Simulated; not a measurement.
**C6H5N3: up Jacob's ladder to CCSD(T)**

Aim: compute C6H5N3 with functionals from several rungs and with coupled cluster, and see how far each lands from CCSD(T) at the basis-set limit for the atomisation energy.

Program: an electronic-structure code, Gaussian basis. Level of theory: functionals in def2-TZVPP, the program's frozen cores in correlated methods. These are calculated values, not measurements.

Plan: LDA (SPW92), PBE-D4, revPBE-D4, BLYP-D4, r2SCAN-D4, B97M-V, PBE0-D4, B3LYP-D4, r2SCANh-D4, r2SCAN0-D4, HSE06-D4, BHLYP-D4, CAM-B3LYP-D4, LC-ωPBE, ωB97X-V, ωB97M-V, B2PLYP, PBE-QIDH; CCSD(T)/def2-SVP; CCSD(T)/def2-TZVPP; MP2/def2-QZVPP; extrapolation to the limit; RPA on PBE.

### 1 Structure used throughout

All runs share one geometry, relaxed beforehand with PBE0-D4 in a triple-zeta def2 set.

SMILES `c1ccc2n[nH]nc2c1`, 14 atoms, charge 0, spin multiplicity 1.

Atoms are counted from 1 here; the program's logs count them from 0.

Bond lengths: C1–C2 1.420 Å, C1–C9 1.368 Å, C1–H10 1.084 Å, C2–C3 1.368 Å, C2–H11 1.084 Å, C3–C4 1.406 Å, C3–H12 1.083 Å, C4–N5 1.344 Å, C4–C8 1.418 Å, N5–N6 1.309 Å, N6–N7 1.309 Å, N6–H13 1.008 Å, N7–C8 1.344 Å, C8–C9 1.406 Å, C9–H14 1.083 Å. Angles: C2–C1–C9 122.1°, C2–C1–H10 118.4°, C9–C1–H10 119.5°, C1–C2–C3 122.1°, C1–C2–H11 118.4°, C3–C2–H11 119.5°, C2–C3–C4 116.7°, C2–C3–H12 122.1°, C4–C3–H12 121.1°, C3–C4–N5 130.6°, C3–C4–C8 121.2°, N5–C4–C8 108.2°, C4–N5–N6 102.2°, N5–N6–N7 119.2°, N5–N6–H13 120.4°, N7–N6–H13 120.4°, N6–N7–C8 102.2°, C4–C8–N7 108.2° and more.

### 2 LDA

This LDA is Slater exchange with PW92 correlation.

Input file in.yaml:

```yaml
crystal:
  periodic: [false, false, false]
  atoms:
    - {symbol: C, position_ang: [-0.144754, -1.811904, -0.472790]}
    - {symbol: C, position_ang: [1.177227, -1.460599, -0.090943]}
    - {symbol: C, position_ang: [1.509508, -0.190581, 0.292203]}
    - {symbol: C, position_ang: [0.474981, 0.761403, 0.291578]}
    - {symbol: N, position_ang: [0.486260, 2.067234, 0.611464]}
    - {symbol: N, position_ang: [-0.760898, 2.411721, 0.415463]}
    - {symbol: N, position_ang: [-1.614559, 1.508963, 0.004634]}
    - {symbol: C, position_ang: [-0.844782, 0.410689, -0.089636]}
    - {symbol: C, position_ang: [-1.165005, -0.901306, -0.480336]}
    - {symbol: H, position_ang: [-0.342283, -2.836447, -0.766083]}
    - {symbol: H, position_ang: [1.940677, -2.229769, -0.106664]}
    - {symbol: H, position_ang: [2.517041, 0.078312, 0.583510]}
    - {symbol: H, position_ang: [-1.060205, 3.360360, 0.578913]}
    - {symbol: H, position_ang: [-2.173207, -1.168075, -0.771281]}
basis:
  gaussian: {orbitals: def2-TZVPP}
hamiltonian: {xc: lda}
output: {orbitals: {seedname: orbitals}}
```

On the command line:

```
$ dft run in.yaml --threads 2 --pin off --events-out ev --progress --plain --max-ram 32768MiB --backend cuda --devices 0, --max-vram 18GiB
```

After this run come: PBE-D4 (GGA); revPBE-D4 (GGA); BLYP-D4 (GGA); r2SCAN-D4 (meta-GGA); B97M-V (meta-GGA); B3LYP-D4 (hybrid); r2SCANh-D4 (hybrid); r2SCAN0-D4 (hybrid); HSE06-D4 (hybrid); BHLYP-D4 (hybrid); CAM-B3LYP-D4 (range-separated); LC-ωPBE (range-separated); ωB97X-V (range-separated); ωB97M-V (range-separated); B2PLYP (double hybrid); PBE-QIDH (double hybrid); CCSD(T) in def2-SVP; CCSD(T) in def2-TZVPP; MP2 in def2-QZVPP; RPA on PBE orbitals.

Q: Predict the results of all the runs planned. Wanted: atomisation energy, CCSD(T)/CBS; farthest beyond LDA; mean size of error, GGA; mean size of error, meta-GGA; mean size of error, hybrid; mean size of error, range-separated; mean size of error, double hybrid; gap, smallest and largest; T1 diagnostic.

As calculated:

| quantity | value |
| --- | --- |
| atomisation energy, CCSD(T)/CBS | 6654.2 kJ/mol |
| functionals within 33.3 kJ/mol (0.5 %) | r2SCANh-D4, B2PLYP |
| farthest beyond LDA | PBE-D4 (+427.9 kJ/mol) |
| mean size of error, GGA | 263.4 kJ/mol |
| mean size of error, meta-GGA | 84.3 kJ/mol |
| mean size of error, hybrid | 138.0 kJ/mol |
| mean size of error, range-separated | 75.6 kJ/mol |
| mean size of error, double hybrid | 29.9 kJ/mol |
| gap, smallest and largest | 3.54 eV (BLYP-D4), 9.72 eV (LC-ωPBE) |
| T1 diagnostic | 0.0115 |
| triples share of the correlation energy | 5.4 % |

**Reading.** The LDA atomisation energy is off by 1327.9 kJ/mol (20 %): it overbinds. PBE-D4 misses by +427.9 kJ/mol. Double hybrids carry the basis error of their MP2 part in triple zeta, and no dispersion term here, so their miss is partly the set-up's. By mean error the best rung here is double hybrid (29.9 kJ/mol) and the worst beyond LDA is GGA (263.4 kJ/mol). Misses under about 33.3 kJ/mol are within the doubt on the reference itself, which lacks core-valence correlation, relativity and higher excitations. Hartree-Fock recovers 67 % of the binding; the rest is correlation. CCSD(T) in def2-SVP is off by -308.7 kJ/mol, which most functionals beat. Orbital gaps span 3.5 to 9.7 eV; exact exchange widens them. Against the measured enthalpy of formation, CCSD(T)/CBS is off by +32.9 kJ/mol and PBE-D4 by -395.0 kJ/mol. Left out at every level are anharmonicity, which would lower the calculated values a little, and the spin-orbit lowering of the C atoms, which would raise them a little; core-valence correlation, missing in the reference, would lower it. The restricted reference is unstable towards a spin-broken one.

**Sources of the measured values.**

From CRC Handbook of Chemistry and Physics, for the gas of C6H5N3 at 298.15 K: enthalpy of formation 335.5 kJ/mol.

Timing: 23 of the runs behind this (inputs of 14 atoms) took 3.8 s to 2.5 min of wall time each (median 6 s), on one NVIDIA H100 GPU, with 2 threads of AMD EPYC 7R13. Among them: LC-wPBE/def2-TZVPP single point, 3.8 s; r2SCAN0-D4/def2-TZVPP single point, 4.6 s; revPBE-D4/def2-TZVPP single point, 5.5 s; PBE0-D4/def2-TZVPP single point, 6.5 s; wB97M-V/def2-TZVPP single point, 9 s; PBE0-D4/def2-TZVP vibrational analysis, 2.5 min. This isn't a like-for-like benchmark. The hosts and some GPUs were shared, so the times are rough. The program was a development build.
